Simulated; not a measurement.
**AgI (Fm-3m): the equilibrium volume**

Aim: the volume at which the pressure of AgI (Fm-3m) vanishes.

Computed with an electronic-structure code (DFT PBE, scalar-relativistic, plane waves, PAW, unless a step's input says otherwise).

### 1 The starting structure

The structure is cubic, space group Fm-3m (No. 225). The conventional cell has a = 6.087 Å, b = 6.087 Å, c = 6.087 Å, α = 90.00°, β = 90.00°, γ = 90.00°. Around Ag (site symmetry m-3m) lie 6 I at 3.04 Å. Around I (site symmetry m-3m) lie 6 Ag at 3.04 Å.

Structure file:

```cif
data_structure
_symmetry_space_group_name_H-M 'P 1'
_symmetry_Int_Tables_number 1
_cell_length_a 4.3043
_cell_length_b 4.3043
_cell_length_c 4.3043
_cell_angle_alpha 60.000
_cell_angle_beta 60.000
_cell_angle_gamma 60.000
_cell_volume 56.39
loop_
_atom_site_label
_atom_site_type_symbol
_atom_site_fract_x
_atom_site_fract_y
_atom_site_fract_z
_atom_site_occupancy
Ag1 Ag 0.00000 0.00000 0.00000 1
I1 I 0.50000 0.50000 0.50000 1
```

### 2 The first run

The input, input.yaml:

```yaml
crystal:
  lattice:
    - [0.0, 3.0435781471, 3.0435781471]
    - [3.0435781471, 0.0, 3.0435781471]
    - [3.0435781471, 3.0435781471, 0.0]
  atoms:
    - { symbol: Ag, position: [0.0, 0.0, 0.0] }
    - { symbol: I, position: [0.5, 0.5, 0.5] }
basis:
  ecutwfc: 420
  ecutrho_ratio: 4
kpoints:
  mp_grid: { grid: [10, 10, 10] }
hamiltonian:
  xc: pbe
scf:
  occupations: { method: gaussian, width: 0.05 }
output:
  forces: true
  stress: true
  eigenvalues: true
```

The run is started by

```
> dft run input.yaml --threads 8 --pin off --max-ram 15360MiB --backend cpu --events-out ev --progress --plain --runs-dir out
```

The log of the run, cut to the lines that bear on the results:

```text
Warning: RAYON_NUM_THREADS=8 ignored (pool sized by the plan → 8); use --threads N
[...]
Pseudopotentials: kind: paw
Pseudopotential: Ag, paw, valence charge 19, recommended cutoff 420 eV (normal), Ag.paw
Pseudopotential: I, paw, valence charge 17, recommended cutoff 420 eV (normal), I.paw
Functional definition: PBE
[...]
Crystal: 2 atoms, lattice volume = 56.388 Å³
Basis set: ecut = 420 eV, 1067 PW (Γ), exchange–correlation on 60×60×60 points (8 copies of the dense FFT grid, shifted against one another)
Bands: 22, of which v1, the nominal top of the filled ones, is band 18 counted from 1 (17 counted from 0)
Symmetry: 48 space group operations
Space group: Fm-3m (ITA 225), of the structure as read, at distance tolerance 3.8e-5 Å
k-points: 47 of 1000
[...]
SCF iter   1: F=—  HF=-15103.811666 eV  |F-HF|=—  |Δ(HF+E_count)|=         —  Δρ=7.87e-4  dr2=6.04e-4  ethr=1.77e-3  ⟨swp⟩=6.2  Hψ=4945  notcnv=0
[...]
SCF iter   6: F=-15103.811333 eV  HF=-15103.811333 eV  |F-HF|=1.05e-9  |Δ(HF+E_count)|=   9.76e-8  Δρ=1.17e-6  dr2=3.45e-10  ethr=6.22e-11  ⟨swp⟩=3.2  Hψ=4303  notcnv=0
[...]
SCF converged after 6 iterations
Free energy (F): -15103.811333 eV
[...]
E sigma→0 (E₀):  -15103.811333 eV
Fermi energy:    9.822329 eV
[...]
--- Forces (eV/Å), atoms counted from 1 ---
  atom   1  Ag    -0.00000000    -0.00000000    -0.00000000
  atom   2  I      0.00000000    -0.00000000    -0.00000000
[...]
--- Stress (GPa, compression-positive) ---
        1.323110      -0.000000       0.000000
       -0.000000       1.323110       0.000000
       -0.000000      -0.000000       1.323110
  P = ⅓ Tr σ = 1.3231 GPa (13.231 kbar)
--- Band table (eV; the first three rows and the last of 47) ---
  k-point 0: bands = ["-81.1042", "-44.6246", "-44.6246", "-44.6246", "-35.3031", "-35.3031", "-35.3021", "-35.3021", "-35.3021", "-3.5244", "6.2273", "6.2273", "6.2740", "6.2740", "6.2740", "8.1233", "8.1233", "8.1233", "10.5309", "17.6917", "17.6917", "17.6917"]
[...]
```

Run time: 1.2 s. Hardware: 8 threads of Arm Neoverse V1, shared host; peak memory 0.41 GiB.

In short: volume 28.194 Å³/atom, pressure 1.32 GPa, gap on the mesh 0.63 eV.

### 3 Volume 28.442 Å³/atom

input.yaml: that of step 2 with these lines changed.

```diff
@@ -2,5 +2,5 @@
   lattice:
-    - [0.0, 3.0435781471, 3.0435781471]
-    - [3.0435781471, 0.0, 3.0435781471]
-    - [3.0435781471, 3.0435781471, 0.0]
+    - [0.0, 3.0525008273, 3.0525008273]
+    - [3.0525008273, 0.0, 3.0525008273]
+    - [3.0525008273, 3.0525008273, 0.0]
   atoms:
```

The run is started by

```
> dft run input.yaml --threads 8 --pin off --max-ram 15360MiB --backend cpu --events-out ev --progress --plain --runs-dir out
```

The log of the run, cut to the lines that bear on the results:

```text
Warning: RAYON_NUM_THREADS=8 ignored (pool sized by the plan → 8); use --threads N
[...]
Pseudopotentials: kind: paw
Pseudopotential: Ag, paw, valence charge 19, recommended cutoff 420 eV (normal), Ag.paw
Pseudopotential: I, paw, valence charge 17, recommended cutoff 420 eV (normal), I.paw
Functional definition: PBE
[...]
Crystal: 2 atoms, lattice volume = 56.885 Å³
Basis set: ecut = 420 eV, 1139 PW (Γ), exchange–correlation on 60×60×60 points (8 copies of the dense FFT grid, shifted against one another)
Bands: 22, of which v1, the nominal top of the filled ones, is band 18 counted from 1 (17 counted from 0)
Symmetry: 48 space group operations
Space group: Fm-3m (ITA 225), of the structure as read, at distance tolerance 3.8e-5 Å
k-points: 47 of 1000
[...]
SCF iter   1: F=—  HF=-15103.815202 eV  |F-HF|=—  |Δ(HF+E_count)|=         —  Δρ=7.83e-4  dr2=6.10e-4  ethr=1.77e-3  ⟨swp⟩=6.2  Hψ=4917  notcnv=0
[...]
SCF iter   6: F=-15103.814874 eV  HF=-15103.814874 eV  |F-HF|=1.12e-9  |Δ(HF+E_count)|=   9.69e-8  Δρ=1.17e-6  dr2=3.40e-10  ethr=6.00e-11  ⟨swp⟩=3.2  Hψ=4300  notcnv=0
[...]
SCF converged after 6 iterations
Free energy (F): -15103.814874 eV
[...]
E sigma→0 (E₀):  -15103.814874 eV
Fermi energy:    9.678768 eV
[...]
--- Forces (eV/Å), atoms counted from 1 ---
  atom   1  Ag    -0.00000000    -0.00000000    -0.00000000
  atom   2  I      0.00000000    -0.00000000     0.00000000
[...]
--- Stress (GPa, compression-positive) ---
        0.965433       0.000000      -0.000000
        0.000000       0.965433       0.000000
       -0.000000       0.000000       0.965433
  P = ⅓ Tr σ = 0.9654 GPa (9.654 kbar)
--- Band table (eV; the first three rows and the last of 47) ---
  k-point 0: bands = ["-81.2258", "-44.7463", "-44.7463", "-44.7463", "-35.4261", "-35.4261", "-35.4251", "-35.4251", "-35.4251", "-3.6226", "6.1116", "6.1116", "6.1579", "6.1579", "6.1579", "7.9921", "7.9921", "7.9921", "10.3664", "17.5424", "17.5424", "17.5424"]
[...]
```

Wall time 0.75 s (8 threads of Arm Neoverse V1, shared host); peak memory 0.4 GiB.

This gives: volume 28.442 Å³/atom, pressure 0.97 GPa, mesh gap 0.65 eV.

### 4 Stepping to 29.180 Å³/atom

input.yaml: that of step 3 with these lines changed.

```diff
@@ -2,5 +2,5 @@
   lattice:
-    - [0.0, 3.0525008273, 3.0525008273]
-    - [3.0525008273, 0.0, 3.0525008273]
-    - [3.0525008273, 3.0525008273, 0.0]
+    - [0.0, 3.0786585648, 3.0786585648]
+    - [3.0786585648, 0.0, 3.0786585648]
+    - [3.0786585648, 3.0786585648, 0.0]
   atoms:
```

The run is started by

```
> dft run input.yaml --threads 8 --pin off --max-ram 15360MiB --backend cpu --events-out ev --progress --plain --runs-dir out
```

The log of the run, cut to the lines that bear on the results:

```text
Warning: RAYON_NUM_THREADS=8 ignored (pool sized by the plan → 8); use --threads N
[...]
Pseudopotentials: kind: paw
Pseudopotential: Ag, paw, valence charge 19, recommended cutoff 420 eV (normal), Ag.paw
Pseudopotential: I, paw, valence charge 17, recommended cutoff 420 eV (normal), I.paw
Functional definition: PBE
[...]
Crystal: 2 atoms, lattice volume = 58.360 Å³
Basis set: ecut = 420 eV, 1139 PW (Γ), exchange–correlation on 60×60×60 points (8 copies of the dense FFT grid, shifted against one another)
Bands: 22, of which v1, the nominal top of the filled ones, is band 18 counted from 1 (17 counted from 0)
Symmetry: 48 space group operations
Space group: Fm-3m (ITA 225), of the structure as read, at distance tolerance 3.9e-5 Å
k-points: 47 of 1000
[...]
SCF iter   1: F=—  HF=-15103.819566 eV  |F-HF|=—  |Δ(HF+E_count)|=         —  Δρ=7.64e-4  dr2=6.13e-4  ethr=1.77e-3  ⟨swp⟩=6.2  Hψ=4895  notcnv=0
[...]
SCF iter   6: F=-15103.819263 eV  HF=-15103.819263 eV  |F-HF|=1.17e-9  |Δ(HF+E_count)|=   9.26e-8  Δρ=1.13e-6  dr2=3.31e-10  ethr=5.63e-11  ⟨swp⟩=3.1  Hψ=4260  notcnv=0
[...]
SCF converged after 6 iterations
Free energy (F): -15103.819263 eV
[...]
E sigma→0 (E₀):  -15103.819263 eV
Fermi energy:    9.268021 eV
[...]
--- Forces (eV/Å), atoms counted from 1 ---
  atom   1  Ag    -0.00000000     0.00000000    -0.00000000
  atom   2  I      0.00000000     0.00000000    -0.00000000
[...]
--- Stress (GPa, compression-positive) ---
        0.012831       0.000000      -0.000000
       -0.000000       0.012831       0.000000
       -0.000000      -0.000000       0.012831
  P = ⅓ Tr σ = 0.0128 GPa (0.128 kbar)
--- Band table (eV; the first three rows and the last of 47) ---
  k-point 0: bands = ["-81.5755", "-45.0963", "-45.0963", "-45.0963", "-35.7774", "-35.7774", "-35.7767", "-35.7767", "-35.7767", "-3.9051", "5.7786", "5.7786", "5.8236", "5.8236", "5.8236", "7.6172", "7.6172", "7.6172", "9.8981", "17.1153", "17.1153", "17.1153"]
[...]
```

Wall time 0.73 s (8 threads of Arm Neoverse V1, shared host); peak memory 0.41 GiB.

This gives: volume 29.180 Å³/atom, pressure 0.01 GPa, gap on the mesh 0.72 eV.

### 5 The way to zero pressure

```csv
step,level,mesh,relaxed,volume (Å³/atom),pressure (GPa)
2,PBE,10×10×10,nothing,28.194,1.32
3,PBE,10×10×10,nothing,28.442,0.97
4,PBE,10×10×10,nothing,29.180,0.01
```

The cell before and after:

| cell as typed | before | after | change |
| --- | --- | --- | --- |
| a (Å) | 4.304 | 4.354 | +1.2 % |
| b (Å) | 4.304 | 4.354 | +1.2 % |
| c (Å) | 4.304 | 4.354 | +1.2 % |
| volume (Å³/atom) | 28.194 | 29.180 | +3.5 % |
| shortest distance (Å) | 3.044 | 3.079 | +1.2 % |
| space group | Fm-3m | Fm-3m | same |

### 6 Summary of results

```
         quantity                                                                      value
           volume                                                             29.180 Å³/atom
         pressure                                                                   0.01 GPa
conventional cell  a = 6.157 Å, b = 6.157 Å, c = 6.157 Å, α = 90.00°, β = 90.00°, γ = 90.00°
  gap on the mesh                                                                    0.72 eV
```

From the first run shown, the volume went from 28.19 to 29.18 Å³/atom (+3.5 %) in 3 runs, where the pressure is zero within 0.01 GPa.

The gaps are Kohn-Sham values of a semilocal functional, not quasiparticle or optical gaps. Such gaps usually fall short of the measured ones; spin-orbit coupling, left out here, narrows gaps with I, so the two errors partly cancel.
